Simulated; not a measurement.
# GeF2: a trial structure relaxed, part 4 of 4

Aim: relax GeF2 from this start, structure reported for this formula (P2_12_12_1, No. 19), and see where it ends.

DFT PBE, scalar-relativistic, plane waves, PAW. The steps go on from the part before.

**5. A further run, with the input changed**

The input, input.yaml:

```yaml
crystal:
  lattice:
    - [5.1354793706, 0.0, 0.0]
    - [0.0, 5.242055267, 0.0]
    - [0.0, 0.0, 8.3968839786]
  atoms:
    - { symbol: Ge, position: [0.2197006851, 0.0363749994, 0.1245720491] }
    - { symbol: Ge, position: [0.2802993149, 0.9636250006, 0.6245720491] }
    - { symbol: Ge, position: [0.7197006851, 0.4636250006, 0.8754279509] }
    - { symbol: Ge, position: [0.7802993149, 0.5363749994, 0.3754279509] }
    - { symbol: F, position: [0.9703663149, 0.1397243252, 0.9719186351] }
    - { symbol: F, position: [0.5296336851, 0.8602756748, 0.4719186351] }
    - { symbol: F, position: [0.4703663149, 0.3602756748, 0.0280813649] }
    - { symbol: F, position: [0.0296336851, 0.6397243252, 0.5280813649] }
    - { symbol: F, position: [0.106962181, 0.2738189123, 0.2777726783] }
    - { symbol: F, position: [0.393037819, 0.7261810877, 0.7777726783] }
    - { symbol: F, position: [0.606962181, 0.2261810877, 0.7222273217] }
    - { symbol: F, position: [0.893037819, 0.7738189123, 0.2222273217] }
basis:
  ecutwfc: 420
kpoints:
  mp_grid: { grid: [0, 4, 4] }
hamiltonian:
  xc: pbe
scf:
  occupations: { method: gaussian, width: 0.02 }
  max_iter: 75
output:
  forces: true
  eigenvalues: true
  stress: true
```

Launch:

```sh
> dft run input.yaml --threads 1 --pin off --max-ram 2560MiB --backend cpu --events-out ev --progress --plain --runs-dir out
```

What it wrote:

```text
Error: invalid value for `kpoints.mp_grid.grid`: each dimension must be in 1..=255
```

It took 0.07 s on 1 thread of Intel Xeon Platinum 8375C at 2.90GHz (Ice Lake), shared host; peak memory 0.085 GiB.

**6. Why it ended so**

The run ended at the input check. The line that matters: «invalid value for `kpoints.mp_grid.grid`: each dimension must be in 1..=255»

The suspect setting: kpoints.mp_grid.grid is [0, 4, 4]. No mesh follows from the k-point block as it stands.

What to do: set kpoints.mp_grid.grid to [6, 4, 4].

**7. Results**

This closing draws on all 4 parts. Changes of volume or cell count from the first structure of part 1.

Formation energies count from the elements, computed with the same settings in runs not shown here.

| quantity | value |
| --- | --- |
| cell | a = 5.135 Å, b = 5.242 Å, c = 8.397 Å, α = 90.00°, β = 90.00°, γ = 90.00° |
| space group | P2_12_12_1 (No. 19) |
| volume | 18.84 Å³/atom |
| gap on the mesh | 4.06 eV |
| formation energy from the elements | -2.095 eV/atom |

**Reading.** The space group stayed P2_12_12_1, and from the first guess the volume went from 16.73 to 18.84 Å³/atom. With -2.09 eV/atom it lies under the elements, which doesn't yet make it stable against other compounds of them.

The gaps are Kohn-Sham values of a semilocal functional, not quasiparticle or optical gaps. Such gaps usually fall short of the measured ones.
